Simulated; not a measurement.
# Al₂BFH₄O: a spread of methods and bases, part 2 of 2

Gaussian basis; the settings change from run to run.

**6. B97M-V/cc-pVTZ**

in.yaml

```yaml
crystal:
  periodic: [false, false, false]
  atoms:
    - {symbol: F, position_ang: [-1.471801, -0.876554, 1.192923]}
    - {symbol: B, position_ang: [-0.360076, -0.316965, 0.676204]}
    - {symbol: Al, position_ang: [1.338982, 0.038754, 1.951095]}
    - {symbol: O, position_ang: [-0.382361, -0.011267, -0.624410]}
    - {symbol: Al, position_ang: [-0.893179, 0.184898, -2.228976]}
    - {symbol: H, position_ang: [1.526578, 1.425588, 2.710956]}
    - {symbol: H, position_ang: [2.475675, -1.060153, 2.140999]}
    - {symbol: H, position_ang: [-1.578837, 1.553686, -2.602198]}
    - {symbol: H, position_ang: [-0.566383, -0.984187, -3.233693]}
basis:
  gaussian: {orbitals: cc-pVTZ}
hamiltonian: {xc: {name: B97M-V}}
output: {forces: true}
```

The run is started by

```sh
> dft run in.yaml --threads 2 --pin off --events-out ev --progress --plain --max-ram 4352MiB
```

The program printed:

```text
Functional definition: B97M-V
  name "B97M-V"
  cite "Mardirossian & Head-Gordon, J. Chem. Phys. 142, 074111 (2015) doi:10.1063/1.4907719"
  cite "Becke, J. Chem. Phys. 107, 8554 (1997) doi:10.1063/1.475007"
  cite "Vydrov & Van Voorhis, J. Chem. Phys. 133, 244103 (2010) doi:10.1063/1.3521275"
  # Of w^i u^j: cxij and so on, Table III.
  parameter cx00 = 1.000
  parameter cx01 = 1.308
  parameter cx02 = 1.901
  parameter cx10 = 0.416
  parameter cx11 = 3.070
  parameter css00 = 1.000
  parameter css02 = -1.855
  parameter css10 = -5.668
  parameter css32 = -20.497
  parameter css42 = -20.364
  parameter cos00 = 1.000
  parameter cos01 = 1.573
  parameter cos03 = -6.298
  parameter cos10 = 2.535
  parameter cos32 = -6.427
  parameter b = 6.0
  parameter c = 0.01
  gx(w, u) = cx00 + cx01*u + cx02*u^2 + (cx10 + cx11*u)*w
  gss(w, u) = css00 + css02*u^2 + css10*w + (css32*w^3 + css42*w^4)*u^2
  gos(w, u) = cos00 + cos01*u + cos03*u^3 + cos10*w + cos32*w^3*u^2
  exchange = spin_sum(e_x_unif_s*gx(b97_w, b97_u_x))
  correlation = spin_sum(e_c_pw_mod_same_spin*gss(b97_w, b97_u_same))
      + integral(e_c_pw_mod_opposite_spin*gos(b97_w_opposite, b97_u_opposite)) + vv10(b, c)
1311 factors; their error is unknown
mean field evaluation 1: about -18693.5465 eV, gradient 6.4e1 eV
mean field evaluation 2: about -18654.2931 eV, gradient 1.4e2 eV
mean field evaluation 4: about -18700.4694 eV, gradient 1.5e1 eV
mean field evaluation 8: about -18700.7911 eV, gradient 1.4e-1 eV
mean field evaluation 16: about -18700.7603 eV, gradient 8.2e-5 eV
mean field -18700.76032667 eV, -687.2402661743 hartree, gradient 1.1e-5 eV, S^2 0.000000; 0 other end points of the search recorded, 0 dependent functions left out
the calculation of the forces begins
reference -18700.76041474 eV, -687.2402694110 hartree; 26, 26 occupied and 188, 188 virtual orbitals, 1311 factors
Total energy: -18700.76041474 eV, -687.2402694110 hartree
Atom 0 at    -1.471801    -0.876554     1.192923 Å, force     0.220190     0.104207    -0.076063 eV/Å
Atom 1 at    -0.360076    -0.316965     0.676204 Å, force    -0.141908    -0.054237    -0.004586 eV/Å
Atom 2 at     1.338982     0.038754     1.951095 Å, force    -0.106811    -0.022837    -0.077525 eV/Å
Atom 3 at    -0.382361    -0.011267    -0.624410 Å, force     0.010515    -0.030176     0.142027 eV/Å
Atom 4 at    -0.893179     0.184898    -2.228976 Å, force    -0.028010     0.006190    -0.070855 eV/Å
Atom 5 at     1.526578     1.425588     2.710956 Å, force     0.017737    -0.024099     0.000671 eV/Å
Atom 6 at     2.475675    -1.060153     2.140999 Å, force    -0.001802     0.027168     0.012213 eV/Å
Atom 7 at    -1.578837     1.553686    -2.602198 Å, force     0.042969    -0.072684     0.019574 eV/Å
Atom 8 at    -0.566383    -0.984187    -3.233693 Å, force    -0.012880     0.066468     0.054545 eV/Å
Dipole moment:    -0.055880     0.058156    -0.327368 e Å
```

Run time: 15 s. Hardware: 2 threads of Arm Neoverse V2, shared host.

Largest force 0.255 eV/Å, dipole 1.62 D.

**7. PBE/aug-pcseg-2**

Set apart from the defaults: D3(BJ) dispersion, the search for lower states set to full.

Changes to in.yaml since step 6:

```diff
@@ -13,4 +13,4 @@
 basis:
-  gaussian: {orbitals: cc-pVTZ}
-hamiltonian: {xc: {name: B97M-V}}
-output: {forces: true}
+  gaussian: {orbitals: aug-pcseg-2}
+hamiltonian: {xc: {name: PBE}, dispersion: d3bj}
+scf: {lower_state_search: full}
```

Launched as before.

The program printed:

```text
Functional definition: PBE
  name "PBE"
  cite "Perdew, Burke & Ernzerhof, Phys. Rev. Lett. 77, 3865 (1996) doi:10.1103/PhysRevLett.77.3865"
  parent pbe
  parameter kappa = 0.804
  parameter beta = 0.06672455060314922
  exchange = pbe_x(kappa = kappa, mu = beta*pi^2/3)
  correlation = pbe_c(beta = beta)
1458 factors; their error is unknown
mean field evaluation 1: about -18681.7341 eV, gradient 7.4e1 eV
mean field evaluation 2: about -18603.1864 eV, gradient 1.8e2 eV
mean field evaluation 4: about -18690.9125 eV, gradient 2.5e1 eV
mean field evaluation 8: about -18691.7915 eV, gradient 1.0e-1 eV
mean field evaluation 16: about -18691.7479 eV, gradient 6.6e-5 eV
mean field -18691.74789108 eV, -686.9090652755 hartree, gradient 7.7e-5 eV, S^2 0.000000; 0 other end points of the search recorded, 0 dependent functions left out
reference -18691.74796248 eV, -686.9090678992 hartree; 26, 26 occupied and 304, 304 virtual orbitals, 1458 factors
Total energy: -18691.89018261 eV, -686.9142943928 hartree
```

Run time: 8 s. Hardware: 2 threads of Arm Neoverse V2, shared host; peak memory 0.53 GiB.

**8. revPBE0/def2-SVPD**

Changes to in.yaml since step 7:

```diff
@@ -13,4 +13,3 @@
 basis:
-  gaussian: {orbitals: aug-pcseg-2}
-hamiltonian: {xc: {name: PBE}, dispersion: d3bj}
-scf: {lower_state_search: full}
+  gaussian: {orbitals: def2-SVPD}
+hamiltonian: {xc: {name: revPBE0}}
```

Launched as before.

The program printed:

```text
Functional definition: revPBE0
  name "revPBE0"
  cite "Zhang & Yang, Phys. Rev. Lett. 80, 890 (1998) doi:10.1103/PhysRevLett.80.890"
  cite "Adamo & Barone, J. Chem. Phys. 110, 6158 (1999) doi:10.1063/1.478522"
  cite "Perdew, Burke & Ernzerhof, Phys. Rev. Lett. 77, 3865 (1996) doi:10.1103/PhysRevLett.77.3865"
  parameter a = 0.25
  parameter kappa = 1.245
  parameter beta = 0.06672455060314922
  exchange = (1 - a)*pbe_x(kappa = kappa, mu = beta*pi^2/3) + a*exact_x
  correlation = pbe_c(beta = beta)
1275 factors; their error is unknown
mean field evaluation 1: about -18682.7587 eV, gradient 5.7e1 eV
mean field evaluation 2: about -18667.4275 eV, gradient 1.0e2 eV
mean field evaluation 4: about -18688.5268 eV, gradient 7.8e0 eV
mean field evaluation 8: about -18688.6186 eV, gradient 3.9e-2 eV
mean field evaluation 16: about -18688.7555 eV, gradient 1.4e-5 eV
mean field -18688.75549368 eV, -686.7990966993 hartree, gradient 1.4e-5 eV, S^2 0.000000; 0 other end points of the search recorded, 0 dependent functions left out
reference -18688.75555860 eV, -686.7990990851 hartree; 26, 26 occupied and 120, 120 virtual orbitals, 1275 factors
Total energy: -18688.75555860 eV, -686.7990990851 hartree
```

It took 2.8 s on 2 threads of Arm Neoverse V2, shared host.

**9. BLYP/pcseg-2**

Set apart from the defaults: a point charge of 1.00 e beside it, D3(BJ) with three-body dispersion, the search for lower states set to light.

Changes to in.yaml since step 8:

```diff
@@ -13,3 +13,5 @@
 basis:
-  gaussian: {orbitals: def2-SVPD}
-hamiltonian: {xc: {name: revPBE0}}
+  gaussian: {orbitals: pcseg-2, point_charges: [{charge: 1.00, position_ang: [5.860, 0.857, 0.748]}]}
+hamiltonian: {xc: {name: BLYP}, dispersion: d3bjatm}
+scf: {lower_state_search: light}
+output: {forces: true}
```

Same command.

The program printed:

```text
Functional definition: BLYP
  name "BLYP"
  cite "Becke, Phys. Rev. A 38, 3098 (1988) doi:10.1103/PhysRevA.38.3098"
  cite "Lee, Yang & Parr, Phys. Rev. B 37, 785 (1988) doi:10.1103/PhysRevB.37.785"
  parameter beta = 0.0042
  parameter a = 0.04918
  parameter b = 0.132
  parameter c = 0.2533
  parameter d = 0.349
  exchange = b88_x(beta = beta)
  correlation = lyp_c(a = a, b = b, c = c, d = d)
1215 factors; their error is unknown
mean field evaluation 1: about -18694.1912 eV, gradient 7.7e1 eV
mean field evaluation 2: about -18572.4645 eV, gradient 1.9e2 eV
mean field evaluation 4: about -18704.0806 eV, gradient 2.3e1 eV
mean field evaluation 8: about -18704.9153 eV, gradient 1.5e-1 eV
mean field evaluation 16: about -18704.8724 eV, gradient 2.1e-4 eV
mean field -18704.87239499 eV, -687.3913818980 hartree, gradient 4.6e-5 eV, S^2 0.000000; 0 other end points of the search recorded, 0 dependent functions left out
the calculation of the forces begins
reference -18704.87286304 eV, -687.3913990984 hartree; 26, 26 occupied and 188, 188 virtual orbitals, 1215 factors
Total energy: -18705.19508922 eV, -687.4032406923 hartree
Atom 0 at    -1.471801    -0.876554     1.192923 Å, force    -0.272435    -0.181108     0.335792 eV/Å
Atom 1 at    -0.360076    -0.316965     0.676204 Å, force     0.163207    -0.005568     0.098972 eV/Å
Atom 2 at     1.338982     0.038754     1.951095 Å, force    -0.600463    -0.049255     0.087922 eV/Å
Atom 3 at    -0.382361    -0.011267    -0.624410 Å, force     0.435185     0.104169     0.188565 eV/Å
Atom 4 at    -0.893179     0.184898    -2.228976 Å, force    -0.407760     0.069769    -0.732383 eV/Å
Atom 5 at     1.526578     1.425588     2.710956 Å, force     0.228867     0.045500    -0.045408 eV/Å
Atom 6 at     2.475675    -1.060153     2.140999 Å, force     0.349963     0.059804    -0.100577 eV/Å
Atom 7 at    -1.578837     1.553686    -2.602198 Å, force     0.053354     0.005406     0.040856 eV/Å
Atom 8 at    -0.566383    -0.984187    -3.233693 Å, force     0.066901    -0.002713     0.042647 eV/Å
Dipole moment:    -0.317022     0.050089    -0.407164 e Å
```

Wall time 4 s (2 threads of Arm Neoverse V2, shared host).

Largest force 0.841 eV/Å, dipole 2.49 D.

**10. RPA/def2-TZVP**

Set apart from the defaults: atoms shaken by 0.08 Å, correlated electrons set to all.

in.yaml

```yaml
crystal:
  periodic: [false, false, false]
  atoms:
    - {symbol: F, position_ang: [-1.426369, -0.838211, 1.072086]}
    - {symbol: B, position_ang: [-0.367363, -0.291795, 0.588462]}
    - {symbol: Al, position_ang: [1.396569, 0.094798, 2.012976]}
    - {symbol: O, position_ang: [-0.359634, -0.044572, -0.662279]}
    - {symbol: Al, position_ang: [-0.830320, 0.113376, -2.204015]}
    - {symbol: H, position_ang: [1.465303, 1.418354, 2.744453]}
    - {symbol: H, position_ang: [2.462085, -1.030049, 2.054796]}
    - {symbol: H, position_ang: [-1.324776, 1.447429, -2.465294]}
    - {symbol: H, position_ang: [-0.588748, -0.984917, -3.159348]}
basis:
  gaussian: {orbitals: def2-TZVP}
hamiltonian: {xc: {name: HSE06}}
correlation: {method: rpa, electrons: all}
```

The command is unchanged.

The program printed:

```text
Functional definition: HSE06
  name "HSE06"
  cite "Heyd, Scuseria & Ernzerhof, J. Chem. Phys. 118, 8207 (2003) doi:10.1063/1.1564060"
  cite "Krukau, Vydrov, Izmaylov & Scuseria, J. Chem. Phys. 125, 224106 (2006) doi:10.1063/1.2404663"
  cite "Heyd & Scuseria, J. Chem. Phys. 120, 7274 (2004) doi:10.1063/1.1668634"
  cite "Ernzerhof & Perdew, J. Chem. Phys. 109, 3313 (1998) doi:10.1063/1.476928"
  cite "Perdew, Burke & Ernzerhof, Phys. Rev. Lett. 77, 3865 (1996) doi:10.1103/PhysRevLett.77.3865"
  parent pbe
  parameter a = 0.25
  parameter omega = 0.11/bohr
  # The whole range is PBE's own exchange, as in plane waves. The composition of these papers is wPBEh.
  exchange = pbe_x - a*pbe_x_sr(omega) + a*exact_x_sr(omega)
  correlation = pbe_c
1269 factors; integrals over basis functions are off by at most 1.2e-3 eV
103 factors; integrals over basis functions are off by at most 6.8e-7 eV
mean field evaluation 1: about -18684.6247 eV, gradient 6.4e1 eV
mean field evaluation 2: about -18684.7659 eV, gradient 6.4e1 eV
mean field evaluation 4: about -18691.0741 eV, gradient 1.6e1 eV
mean field evaluation 8: about -18691.5865 eV, gradient 1.2e0 eV
mean field evaluation 16: about -18691.5892 eV, gradient 6.4e-5 eV
mean field -18691.58920699 eV, -686.9032337426 hartree, gradient 2.5e-6 eV, S^2 0.000000; 0 other end points of the search recorded, 0 dependent functions left out
reference -18648.90821199 eV, -685.3347361067 hartree; 26, 26 occupied and 165, 165 virtual orbitals, 1269 factors
Total energy: -18690.25435324 eV, -686.8541787722 hartree
```

Wall time 9.5 s (2 threads of Arm Neoverse V2, shared host).

**11. The runs in one table**

```
               level  charge  multiplicity               geometry  functions  energy (eV)   time
 PBE-QIDH/def2-TZVPD       1             2                relaxed        239   -18677.702   37 s
  B3LYP/x2c-TZVPPall       0             1                relaxed        233   -18734.661  3.5 s
rPW86-PBE/cc-pVTZ-DK       0             1                 shaken        214   -18743.129  7.5 s
      PBE/def2-TZVPP       1             2                 shaken        233   -18672.876   32 s
      B97M-V/cc-pVTZ       0             1                relaxed        214   -18700.760   15 s
     PBE/aug-pcseg-2       0             1                relaxed        330   -18691.890    8 s
   revPBE0/def2-SVPD       0             1                relaxed        146   -18688.756  2.8 s
        BLYP/pcseg-2       0             1  relaxed, point charge        214   -18705.195    4 s
       RPA/def2-TZVP       0             1                 shaken        191   -18690.254  9.5 s
```

**12. What came out**

The summary covers parts 1 to 2.

| quantity | value |
| --- | --- |
| runs | 9 |
| quickest | revPBE0/def2-SVPD, 2.8 s |
| slowest | PBE-QIDH/def2-TZVPD, 37 s |
| spread of total energies, same state and geometry | 45.9 eV |
| dipole, same state and geometry | 1.62 to 1.65 D |

What this shows: PBE-QIDH/def2-TZVPD took 13 times as long as revPBE0/def2-SVPD. The jobs differ in tasks and options as well as level. Total energies at one charge and spin differ by 46 eV between levels, so only differences within one level mean anything. Some of these runs are scalar-relativistic and others not, which shifts the totals of all-electron atoms past neon by eV; core potentials, where a basis has them, take the core out of the total altogether. At the PBE0-D4/def2-TZVP geometry and in the same state, runs without warnings or point charges leave forces up to 0.26 eV/Å (B97M-V/cc-pVTZ).
